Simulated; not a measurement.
# YB2: response to strain

Aim: deform YB2 (equal xx and yy strain of -2 %) and compute stress, forces and field gradients with LAPW, PAW and all-electron datasets made for the crystal.

Computed with an electronic-structure code (DFT PBEsol, scalar-relativistic, unless a step's input says otherwise).

## (1) The starting structure

Symmetry: P6/mmm, No. 191, hexagonal system. Conventional cell: a = 3.304 Å, b = 3.304 Å, c = 3.846 Å, α = 90.00°, β = 90.00°, γ = 120.00°. Around Y (site symmetry 6/mmm) lie 12 B at 2.71 Å. B (site symmetry -6m2) is surrounded by 3 B at 1.91 Å and 6 Y at 2.71 Å.

As a file:

```cif
data_structure
_symmetry_space_group_name_H-M 'P 1'
_symmetry_Int_Tables_number 1
_cell_length_a 3.3042
_cell_length_b 3.3042
_cell_length_c 3.8465
_cell_angle_alpha 90.000
_cell_angle_beta 90.000
_cell_angle_gamma 120.000
_cell_volume 36.37
loop_
_atom_site_label
_atom_site_type_symbol
_atom_site_fract_x
_atom_site_fract_y
_atom_site_fract_z
_atom_site_occupancy
Y1 Y 0.00000 0.00000 0.00000 1
B1 B 0.33333 0.66667 0.50000 1
B2 B 0.66667 0.33333 0.50000 1
```

Atoms are numbered in the order of the input: Y1, B2, B3.

## (2) After the deformation

Space group P6/mmm before, P6/mmm after.

## (3) All-electron LAPW

The input, input.yaml:

```yaml
crystal:
  lattice:
    - [3.2381155166, 0.0, 0.0]
    - [-1.6190577583, 2.8042902978, 0.0]
    - [0.0, 0.0, 3.8465]
  atoms:
    - { symbol: "Y", position: [0.0, 0.0, 0.0] }
    - { symbol: B, position: [0.3333333333, 0.6666666667, 0.5] }
    - { symbol: B, position: [0.6666666667, 0.3333333333, 0.5] }
kpoints:
  mp_grid: { grid: [11, 11, 9] }
  band_path:
    path:
      - [0.0, 0.0, 0.0]
      - [0.5, 0.0, 0.0]
      - [0.3333333333, 0.3333333333, 0.0]
      - [0.0, 0.0, 0.0]
      - [0.0, 0.0, 0.5]
      - [0.5, 0.0, 0.5]
      - [0.3333333333, 0.3333333333, 0.5]
      - [0.0, 0.0, 0.5]
      - [0.5, 0.0, 0.5]
    npoints: 5
scf:
  occupations: { method: fermi_dirac, width: 0.03 }
hamiltonian:
  xc: pbesol
  pseudopotentials: { kind: all_electron, lapw: { basis_error: 0.001 } }
output:
  forces: true
  stress: true
  eigenvalues: true
```

On the command line:

```bash
$ dft run input.yaml --threads 1 --pin off --max-ram 4096MiB --backend cpu --events-out ev --progress --plain --runs-dir out
```

The log of the run:

```text
LAPW: plane waves up to 8.380 Å⁻¹, error target 1.0e-3 eV per atom; small_component_spin mean_spin; B in spheres of 0.935 Å, 5 of its electrons in bands, Dirac shells []; Y in spheres of 1.256 Å, 29 of its electrons in bands, Dirac shells []
Engine: dft
Pseudopotentials: kind: all_electron
Pseudopotential: Y, LAPW, valence charge 29, Koelling and Harmon's equation, gaussian nucleus
Pseudopotential: B, LAPW, valence charge 5, Koelling and Harmon's equation, gaussian nucleus
Functional definition: PBEsol
  exchange = pbesol_x
  correlation = pbesol_c
Crystal: 3 atoms, lattice volume = 34.929 Å³
Basis set: ecut = 267.5578803912941 eV, 353 PW (Γ), exchange–correlation at level 2
Bands: 24, of which v1, the nominal top of the filled ones, is band 20 counted from 1 (19 counted from 0)
Symmetry: 24 space group operations
Space group: P6/mmm (ITA 191), of the structure as read, at distance tolerance 3.3e-5 Å
k-points: 80 of 1089
Non-local potential: Y, projectors of the file, none
Non-local potential: B, projectors of the file, none
Initial density: superposition of atomic densities (chi_scale 0.1, normalization cell, long waves kept (reshape's long-wave potential 0.00 eV rms))
Initial wavefunctions: plane waves of lowest kinetic energy (no species holds an atomic orbital)
Functional: x = pbesol(κ = 0.804, μ = 0.12345679012345678), c = pbesol(β = 0.046)
iter 1 solved again at ethr=7.67e-3 eV; its pass at ethr=1.00e-1 eV (dr2=2.99e0 eV) is discarded
SCF iter   1: F=—  HF=-93414.531256 eV  |F-HF|=—  |Δ(HF+E_count)|=         —  Δρ=6.22e-2  dr2=2.99e0  ethr=7.67e-3  ⟨swp⟩=2.0  Hψ=12557  notcnv=0
preconditioner: auto → Kerker (q_TF=auto, 2.779 Å⁻¹)  [metal: Δε(μ)=0.036 eV  Ē_g=15.693 eV  σ=0.030 eV  W_gap=0.28  n_scr=20 (ndim 8)  ℏωp=24.3 eV  f_vac=0.000  D(μ)=1.38/eV (n_scr^D=8)]
SCF iter   2: F=—  HF=-93413.826521 eV  |F-HF|=—  |Δ(HF+E_count)|=   7.05e-1  Δρ=3.69e-2  dr2=1.08e0  ethr=7.67e-3  ⟨swp⟩=2.1  Hψ=5012  notcnv=0
iter 3 solved again at ethr=2.29e-4 eV; its pass at ethr=2.78e-3 eV (dr2=8.92e-2 eV) is discarded
SCF iter   3: F=—  HF=-93413.530830 eV  |F-HF|=—  |Δ(HF+E_count)|=   2.96e-1  Δρ=1.03e-2  dr2=8.87e-2  ethr=2.29e-4  ⟨swp⟩=2.0  Hψ=9603  notcnv=0
SCF iter   4: F=—  HF=-93413.515333 eV  |F-HF|=—  |Δ(HF+E_count)|=         —  Δρ=1.57e-3  dr2=7.44e-4  ethr=2.28e-4  ⟨swp⟩=3.0  Hψ=5791  notcnv=0
the basis was enlarged: its passes take 43.6 KiB over the memory plan, 1 of 1 planned eigensolver slots
SCF iter   5: F=—  HF=-93413.512672 eV  |F-HF|=—  |Δ(HF+E_count)|=   2.66e-3  Δρ=1.10e-3  dr2=6.46e-4  ethr=1.91e-6  ⟨swp⟩=2.6  Hψ=5389  notcnv=0
SCF iter   6: F=—  HF=-93413.512601 eV  |F-HF|=—  |Δ(HF+E_count)|=   7.10e-5  Δρ=3.83e-4  dr2=5.67e-5  ethr=1.66e-6  ⟨swp⟩=2.3  Hψ=5138  notcnv=0
SCF iter   7: F=—  HF=-93413.512594 eV  |F-HF|=—  |Δ(HF+E_count)|=   6.35e-6  Δρ=6.50e-5  dr2=1.23e-6  ethr=1.45e-7  ⟨swp⟩=2.8  Hψ=5190  notcnv=0
SCF iter   8: F=—  HF=-93413.512595 eV  |F-HF|=—  |Δ(HF+E_count)|=   3.26e-7  Δρ=1.79e-5  dr2=1.16e-7  ethr=3.14e-9  ⟨swp⟩=3.0  Hψ=5248  notcnv=0
SCF iter   9: F=-93413.512595 eV  HF=-93413.512595 eV  |F-HF|=3.48e-9  |Δ(HF+E_count)|=   1.97e-8  Δρ=3.09e-6  dr2=4.72e-9  ethr=2.98e-10  ⟨swp⟩=3.0  Hψ=5298  notcnv=0
SCF 1 converged in 9 iterations: F = -93413.512595 eV  dr2 = 4.72e-9
the search or the solves at the SCF's close seem to have found levels that the self-consistency loop had missed (the run counts 1). By its estimate they hold under 1e-12 electrons; where the run keeps them, the occupations were computed again with them
NSCF: frozen V_eff on 41 k-points
SCF converged after 9 iterations
Free energy (F): -93413.512595 eV
Harris-Foulkes:  -93413.512595 eV  (|F-HF|=3.48e-9)
Internal energy: -93413.509591 eV  (E = F + TS)
E sigma→0 (E₀):  -93413.511093 eV
Entropy (-TS):   -0.003004 eV (-1.001 meV/atom)
Fermi energy:    13.884765 eV
--- Per-component energies (eV) ---
  E_band       = -4213.863065
  E_kinetic    = 96278.484577
  E_xc         = -3148.087318
  E_electrostatic = -186543.906850  (all electrons and nuclei)
  E_smearing   = -0.003004  (= −TS)
  E_closure    = 0.000000  (closes the sum)
  E_atoms      = -93392.490850  (free atoms, spherical and without spin; not in F)
  Σ components = -93413.512595   (vs F -93413.512595, Δ=0.00e0)
  Basis errors (estimates in eV, not in F): energy 5.4e-4 per atom: plane waves 5.0e-4 (2.9e-4 summed), levels above the bands 6.3e-88, relativity 4.9e-9, radial functions 4.1e-5, core shells 4.3e-12; eigenvalues (radial functions only) 4.3e-6; not estimated: angular momenta, meshes, grids; target (lapw.basis_error) 1.0e-3; muffin-tin radii B 0.935 Å, Y 1.256 Å
--- Forces (eV/Å), atoms counted from 1 ---
  atom   1  Y      0.00000000     0.00000000     0.00000000
  atom   2  B      0.00000000     0.00000000    -0.00000000
  atom   3  B      0.00000000    -0.00000000     0.00000000
  max |Σ_I F_I| component: 5.55e-17 eV/Å
--- Stress (GPa, compression-positive) ---
        4.466075      -0.000000      -0.000000
       -0.000000       4.466075       0.000000
       -0.000000       0.000000      -0.486679
  P = ⅓ Tr σ = 2.8152 GPa (28.152 kbar)
--- Band table (eV; the first three rows and the last of 80) ---
  k-point 0: bands = ["-346.8297", "-264.7858", "-264.7739", "-264.7739", "-157.2494", "-157.2421", "-129.6586", "-129.6503", "-129.6503", "-129.6445", "-129.6445", "-26.9755", "-7.1795", "-6.5446", "-6.5446", "3.1114", "12.6596", "13.1464", "13.3134", "13.3134", "19.3638", "19.3638", "19.7304", "19.9074"]
  k-point 1: bands = ["-346.8297", "-264.7858", "-264.7739", "-264.7739", "-157.2494", "-157.2421", "-129.6586", "-129.6503", "-129.6503", "-129.6445", "-129.6445", "-26.9739", "-7.2252", "-6.5424", "-6.5424", "3.2789", "11.7400", "13.3998", "13.3998", "14.0344", "18.8427", "18.8427", "19.0738", "19.0738"]
  k-point 2: bands = ["-346.8297", "-264.7858", "-264.7739", "-264.7739", "-157.2494", "-157.2421", "-129.6586", "-129.6503", "-129.6503", "-129.6445", "-129.6445", "-26.9697", "-7.3378", "-6.5366", "-6.5366", "3.7351", "10.6211", "13.6467", "13.6467", "15.0948", "17.8693", "17.8693", "18.3702", "18.3702"]
  k-point 79: bands = ["-346.8297", "-264.7858", "-264.7739", "-264.7739", "-157.2461", "-157.2454", "-129.6586", "-129.6503", "-129.6503", "-129.6445", "-129.6445", "-26.7783", "-7.4946", "-7.2551", "-7.1296", "6.6190", "7.4189", "10.5637", "12.9975", "13.2561", "19.8320", "20.9868", "21.1569", "21.9962"]
```

It took 9.1 s on 1 thread of Intel Xeon 6975P-C (Granite Rapids), shared host; peak memory 0.4 GiB.

This run gives: pressure 2.82 GPa; no gap.

## (4) PAW with frozen cores

The input, input.yaml:

```yaml
crystal:
  lattice:
    - [3.2381155166, 0.0, 0.0]
    - [-1.6190577583, 2.8042902978, 0.0]
    - [0.0, 0.0, 3.8465]
  atoms:
    - { symbol: "Y", position: [0.0, 0.0, 0.0] }
    - { symbol: B, position: [0.3333333333, 0.6666666667, 0.5] }
    - { symbol: B, position: [0.6666666667, 0.3333333333, 0.5] }
kpoints:
  mp_grid: { grid: [11, 11, 9] }
scf:
  occupations: { method: fermi_dirac, width: 0.03 }
hamiltonian:
  xc: pbesol
  pseudopotentials: { kind: paw }
output:
  forces: true
  stress: true
  eigenvalues: true
  efg: { contact_densities: true }
```

On the command line:

```bash
$ dft run input.yaml --threads 1 --pin off --max-ram 4096MiB --backend cpu --events-out ev --progress --plain --runs-dir out
```

The log of the run:

```text
Y: output.efg is read without spin–orbit coupling, which moves field gradients at and beside such atoms by some per cent and up to a factor of two; PAW files take it under magnetization.noncollinear and magnetization.spin_orbit
[... 1 set-up line as earlier in the session ...]
Pseudopotentials: kind: paw
Pseudopotential: Y, paw, valence charge 11, recommended cutoff 420 eV (normal)
Pseudopotential: B, paw, valence charge 3, recommended cutoff 420 eV (normal)
[... 3 set-up lines as earlier in the session ...]
Crystal: 3 atoms, lattice volume = 34.929 Å³
Basis set: ecut = 420 eV, 709 PW (Γ), exchange–correlation on 48×48×54 points (8 copies of the dense FFT grid, shifted against one another)
Bands: 13, of which v1, the nominal top of the filled ones, is band 9 counted from 1 (8 counted from 0)
[... 2 set-up lines as earlier in the session ...]
k-points: 80 of 1089
Non-local potential: Y, projectors of the file, l = 0: 3, l = 1: 2, l = 2: 2, l = 3: 1
Non-local potential: B, projectors of the file, l = 0: 2, l = 1: 2, l = 2: 1
PAW form: soft (Blöchl's): semilocal exchange-correlation on the pseudo side does not see the compensation charge
PAW frozen core: Y, regenerated for the run's functional, and the local potential with it (the file was generated under x = pbe(κ = 0.804, μ = 0.2195149727645171), c = pbe(β = 0.06672455060314922))
PAW frozen core: B, regenerated for the run's functional, and the local potential with it (the file was generated under x = pbe(κ = 0.804, μ = 0.2195149727645171), c = pbe(β = 0.06672455060314922))
PAW one-centre angular grid: Y, 590 points (default); XC on 64 Gauss nodes
PAW one-centre angular grid: B, 110 points (default); XC on 64 Gauss nodes
Initial density: superposition of atomic densities (neutral atoms: chi_scale 0, normalization atom), corrected by the library's trained network
Initial wavefunctions: pseudopotential atomic-orbital guess
[... 1 set-up line as earlier in the session ...]
SCF iter   1: F=—  HF=-4102.286568 eV  |F-HF|=—  |Δ(HF+E_count)|=         —  Δρ=3.21e-3  dr2=3.84e-3  ethr=1.77e-3  ⟨swp⟩=5.8  Hψ=5638  notcnv=0
preconditioner: auto → none  [metal: Δε(μ)=0.054 eV  Ē_g=15.607 eV  σ=0.030 eV  W_gap=0.39  n_scr=8 (ndim 8)  ℏωp=24.3 eV  f_vac=0.000  D(μ)=1.02/eV (n_scr^D=8)  sad-step TF]
SCF iter   2: F=—  HF=-4102.286111 eV  |F-HF|=—  |Δ(HF+E_count)|=   4.57e-4  Δρ=1.97e-3  dr2=1.83e-3  ethr=2.26e-5  ⟨swp⟩=1.8  Hψ=1947  notcnv=0  defer=4
SCF iter   3: F=—  HF=-4102.285680 eV  |F-HF|=—  |Δ(HF+E_count)|=   4.32e-4  Δρ=4.97e-4  dr2=7.44e-5  ethr=1.08e-5  ⟨swp⟩=2.0  Hψ=1347  notcnv=0  defer=6
SCF iter   4: F=—  HF=-4102.285648 eV  |F-HF|=—  |Δ(HF+E_count)|=   3.20e-5  Δρ=1.32e-4  dr2=3.52e-6  ethr=4.38e-7  ⟨swp⟩=2.1  Hψ=1643  notcnv=0  defer=6
SCF iter   5: F=—  HF=-4102.285647 eV  |F-HF|=—  |Δ(HF+E_count)|=   5.62e-7  Δρ=3.38e-5  dr2=3.62e-7  ethr=2.07e-8  ⟨swp⟩=2.1  Hψ=1670  notcnv=0  defer=6
SCF iter   6: F=-4102.285647 eV  HF=-4102.285647 eV  |F-HF|=1.41e-8  |Δ(HF+E_count)|=   1.61e-7  Δρ=7.03e-6  dr2=1.73e-8  ethr=5.88e-10  ⟨swp⟩=4.8  Hψ=3655  notcnv=0
SCF 1 converged in 6 iterations: F = -4102.285647 eV  dr2 = 1.73e-8
SCF converged after 6 iterations
Free energy (F): -4102.285647 eV
Harris-Foulkes:  -4102.285647 eV  (|F-HF|=1.41e-8)
Internal energy: -4102.282641 eV  (E = F + TS)
E sigma→0 (E₀):  -4102.284144 eV
Entropy (-TS):   -0.003006 eV (-1.002 meV/atom)
Fermi energy:    12.380750 eV
--- Per-component energies (eV) ---
  E_band       = -31.617929
  E_kinetic    = 406.063701
  E_local      = -475.173377  (includes V_loc(G=0)·N_el)
  E_nonlocal   = 73.970239
  E_hartree    = 150.812062
  E_xc         = -238.309922
  E_vxc        = -277.927782  (∫ρ·V_xc dr)
  E_paw        = -2924.469544  (= ΣΔE_a)
  E_vpaw       = -60.171928  (= ΣTr[D̂ρ^β])
  E_aug_tail   = -0.000004  (compensation charges beyond the density's cutoff)
  E_ewald      = -1095.353993
  E_core_change = 0.178195  (= ΣΔE_core)
  E_smearing   = -0.003006  (= −TS)
  E_closure    = -0.000000  (closes the sum)
  Σ components = -4102.285647   (vs F -4102.285647, Δ=0.00e0)
--- Forces (eV/Å), atoms counted from 1 ---
  atom   1  Y     -0.00000000     0.00000000     0.00000000
  atom   2  B      0.00000000     0.00000000    -0.00000000
  atom   3  B      0.00000000    -0.00000000     0.00000000
  max |Σ_I F_I| component: 1.48e-16 eV/Å
--- Stress (GPa, compression-positive) ---
        4.496434       0.000000      -0.000000
        0.000000       4.496434       0.000000
       -0.000000       0.000000      -0.497854
  P = ⅓ Tr σ = 2.8317 GPa (28.317 kbar)
--- PAW observables at the nuclei: V_zz in 10²¹ V/m², potentials from the cell's mean, atoms counted from 1 ---
  atom   1  Y  V_zz =    +0.386259   η = 0.0000   by run symmetry: allowed
            electrostatic potential = -5719.862338 V   contact ρ = 443149.259413 e/Å³
  atom   2  B  V_zz =    +0.473708   η = 0.0000   by run symmetry: allowed
            electrostatic potential = -330.361264 V   contact ρ = 481.650118 e/Å³
  atom   3  B  V_zz =    +0.473708   η = 0.0000   by run symmetry: allowed
            electrostatic potential = -330.361264 V   contact ρ = 481.650118 e/Å³
--- Band table (eV; the first three rows and the last of 80) ---
  k-point 0: bands = ["-28.4778", "-8.6830", "-8.0481", "-8.0481", "1.6064", "11.1561", "11.6425", "11.8099", "11.8099", "17.8591", "17.8591", "18.2226", "18.4023"]
  k-point 1: bands = ["-28.4761", "-8.7288", "-8.0458", "-8.0458", "1.7740", "10.2363", "11.8964", "11.8964", "12.5303", "17.3383", "17.3383", "17.5692", "17.5692"]
  k-point 2: bands = ["-28.4719", "-8.8415", "-8.0401", "-8.0401", "2.2302", "9.1174", "12.1433", "12.1433", "13.5903", "16.3650", "16.3650", "16.8658", "16.8658"]
  k-point 79: bands = ["-28.2806", "-8.9981", "-8.7586", "-8.6332", "5.1149", "5.9149", "9.0606", "11.4934", "11.7521", "18.3277", "19.4820", "19.6519", "20.4908"]
```

Run time: 1.9 s. Hardware: 1 thread of Intel Xeon 6975P-C (Granite Rapids), shared host; peak memory 0.43 GiB.

In short: pressure 2.83 GPa; no gap; Vzz Y1 0.39 (η = 0.00), B2 0.47 (η = 0.00) (10²¹ V/m²).

(Part 1 of 2 ends here.)
